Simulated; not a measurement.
The system is YbAl3.

```
CELL_PARAMETERS angstrom
4.29210 0.00000 0.00000
0.00000 4.29210 0.00000
0.00000 0.00000 4.29210
ATOMIC_POSITIONS crystal
Yb 0.00000 0.00000 0.00000
Al 0.50000 0.00000 0.50000
Al 0.50000 0.50000 0.00000
Al 0.00000 0.50000 0.50000
```

The cell comes from a database or a generator and needn't be the stable form of this composition.

A run of the program on this cell left the log below. Logs are shortened: lines on timing, memory, paths and dates and some standing lists are left out, and cuts for length are marked.

```text
Warning: output.stress: scf.convergence.dr2_threshold = 1e-7 eV (the SCF's general default) is looser than the 4e-10 eV advised for a printed stress (1e-10 eV for each atom of the cell: 4). What an SCF threshold leaves in a stress goes as its square root, and in the free energy as the threshold itself, and one threshold admits the most on a small cell: of the crystals measured, under no hybrid functional and no lock of the moments, on runs that ended without the residual-converged pass, on stresses that held no estimate of that error, the worst erred by over 100 MPa in a component at 1e-7 eV an atom and by under 5 at 1e-10. Set scf.convergence.dr2_threshold to 4e-10 eV or tighter. The threshold is an SCF's pass mark: one that does not reach it within its budget of iterations ends unconverged, or closes short of it on a stop that the run arms, and scf.convergence.dr2_threshold's page says what that costs each kind of run
Warning: RAYON_NUM_THREADS=2 ignored (pool sized by the plan → 2); use --threads N
scf.n_extra_bands = 10 over 33 filled bands (N_el = 33.0): the run solves 43 bands
Engine: dft, x86_64-unknown-linux-gnu
Pseudopotentials: kind: paw_fr
Pseudopotential: Yb, paw_fr, valence charge 24, recommended cutoff 420 eV (normal), Yb.paw#standard-fr
Pseudopotential: Al, paw_fr, valence charge 3, recommended cutoff 420 eV (normal), Al.paw#standard-fr
Functional definition: PBEsol
  exchange = pbesol_x
  correlation = pbesol_c
Crystal: 4 atoms, lattice volume = 79.070 Å³
Basis set: ecut = 420 eV, 1551 PW (Γ), exchange–correlation on 60×60×60 points (8 copies of the dense FFT grid, shifted against one another)
Bands: 43, of which v1, the nominal top of the filled ones, is band 33 counted from 1 (32 counted from 0)
Symmetry: 8 space group operations + 8 with time reversal
Magnetic group: BNS 123.345 (UNI 1005), of the structure as read, at distance tolerance 4.3e-5 Å
k-points: 40 of 216 (time reversal used)
Projection manifold: j_resolved (fully-relativistic pseudo-atomic orbitals)
[... 62 lines left out ...]
  E_kinetic    = 431.216011
  E_local      = -7249.358354  (includes V_loc(G=0)·N_el)
  E_nonlocal   = 562.510754
  E_hartree    = 3219.714072
  E_xc         = -283.456886
  E_vxc        = -294.532043  (∫ρ·V_xc dr)
  E_paw        = -8604.172111  (= ΣΔE_a)
  E_vpaw       = 122.497150  (= ΣTr[D̂ρ^β])
  E_aug_tail   = -0.000005  (compensation charges beyond the density's cutoff)
  E_ewald      = -3344.846724
  E_core_change = 1.190970  (= ΣΔE_core)
  E_smearing   = -0.035071  (= −TS)
  E_closure    = 0.000000  (closes the sum)
  Σ components = -15267.237344   (vs F -15267.237344, Δ=0.00e0)
--- Forces (eV/Å), atoms counted from 1 ---
  atom   1  Yb    -0.00000000     0.00000000     0.00000000
  atom   2  Al     0.00000000    -0.00000000     0.00000000
  atom   3  Al     0.00000000    -0.00000000     0.00000000
  atom   4  Al     0.00000000    -0.00000000     0.00000000
  max |Σ_I F_I| component: 1.16e-22 eV/Å
--- Stress (GPa, compression-positive) ---
       -5.300581       0.000000       0.000000
        0.000000      -5.300581       0.000000
        0.000000       0.000000      -5.300582
  P = ⅓ Tr σ = -5.3006 GPa (-53.006 kbar)
--- Band table (eV; the first three rows and the last of 40) ---
  k-point 0: bands = ["-41.9942", "-41.9942", "-18.7929", "-18.7929", "-12.5855", "-12.5855", "-12.5854", "-12.5854", "0.3005", "0.3005", "7.0255", "7.0256", "7.0256", "7.0256", "7.6462", "7.6462", "7.6462", "7.6462", "7.7575", "7.7575", "7.8938", "7.8938", "8.3367", "8.3367", "8.3367", "8.3367", "9.1072", "9.1073", "9.1781", "9.1781", "9.1781", "9.1781", "9.2990", "9.2991", "10.9507", "10.9507", "11.9829", "11.9829", "11.9829", "11.9829", "12.1139", "12.1139", "14.2469"]
  k-point 1: bands = ["-41.9940", "-41.9940", "-18.7948", "-18.7948", "-12.5982", "-12.5982", "-12.5838", "-12.5838", "0.5544", "0.5544", "5.7615", "5.7615", "7.2181", "7.2181", "7.6701", "7.6701", "7.6989", "7.6989", "7.7616", "7.7616", "8.0743", "8.0743", "8.3080", "8.3080", "8.7849", "8.7850", "9.1013", "9.1013", "9.1628", "9.1628", "9.1817", "9.1817", "9.3462", "9.3462", "11.4984", "11.4984", "11.5945", "11.5945", "11.9909", "11.9909", "12.1574", "12.1574", "12.5689"]
  k-point 2: bands = ["-41.9937", "-41.9937", "-18.7985", "-18.7985", "-12.6234", "-12.6234", "-12.5804", "-12.5804", "1.2890", "1.2890", "4.0319", "4.0319", "7.6306", "7.6306", "7.7341", "7.7341", "7.7458", "7.7458", "7.9028", "7.9028", "8.1271", "8.1271", "8.2241", "8.2241", "9.0386", "9.0386", "9.0542", "9.0542", "9.1291", "9.1292", "9.1328", "9.1329", "10.1803", "10.1803", "10.8668", "10.8668", "11.0117", "11.0117", "11.1643", "11.1643", "12.4625", "12.4625", "13.5419"]
  k-point 39: bands = ["-41.9922", "-41.9922", "-18.8126", "-18.8126", "-12.6404", "-12.6404", "-12.6404", "-12.6404", "4.9270", "4.9270", "4.9270", "4.9270", "4.9413", "4.9413", "5.6352", "5.6352", "7.0102", "7.0102", "7.4853", "7.4853", "7.4853", "7.4853", "7.8112", "7.8112", "7.8288", "7.8288", "7.8288", "7.8288", "9.1400", "9.1400", "9.1400", "9.1400", "9.1541", "9.1542", "9.1710", "9.1711", "10.3755", "10.3755", "14.3553", "14.3553", "14.3553", "14.3553", "16.0391"]
```

Question: What input gives this log?

Answer: Band structure with PBEsol, non-collinear spin, ferromagnetic start, spin-orbit coupling. The files as run (others can give the same):

input.yaml
```yaml
crystal:
  lattice:
    - [4.2921, 0.0, 0.0]
    - [0.0, 4.2921, 0.0]
    - [0.0, 0.0, 4.2921]
  atoms:
    - { symbol: Yb, position: [0.0, 0.0, 0.0], spin: 1.0, spin_axis: [0.0, 0.0, 1.0] }
    - { symbol: Al, position: [0.5, 0.0, 0.5] }
    - { symbol: Al, position: [0.5, 0.5, 0.0] }
    - { symbol: Al, position: [0.0, 0.5, 0.5] }
hamiltonian:
  xc: pbesol
  pseudopotentials: { kind: paw_fr }
magnetization:
  noncollinear: true
  spin_orbit: true
kpoints:
  mp_grid: { grid: [6, 6, 6] }
  band_path:
    path:
      - [[0.0, 0.0, 0.0], [0.0, 0.5, 0.0], [0.5, 0.5, 0.0], [0.0, 0.0, 0.0], [0.5, 0.5, 0.5], [0.0, 0.5, 0.0]]
      - [[0.5, 0.5, 0.0], [0.5, 0.5, 0.5]]
    npoints: 14
scf:
  occupations: { method: fermi_dirac, width: 0.05 }
  n_extra_bands: 10
output:
  forces: true
  stress: true
  eigenvalues: true
  fatbands: false
```

Potentials or basis: built-in PAW.
Command:
```console
$ dft run input.yaml --threads 2 --pin off --max-ram 5632MiB --backend cpu --events-out ev --progress --plain --runs-dir out
```

Caveat: without U or exact exchange the f levels are misplaced, which can shift volumes; the PAW data sets come from PBE, with cores solved anew for the run's functional, which leaves a small shift of forces and pressure; the starting moments weren't kept; the thresholds are loose for stress.

Cost: the PBEsol band structure with spin-orbit coupling behind this (4 atoms in its input) needed 2.2 min (wall time) on 2 threads of Intel Xeon at 2.5 GHz (Skylake/Cascade Lake), with a peak memory of 0.72 GiB. The host was shared with other jobs. The program was a development build.
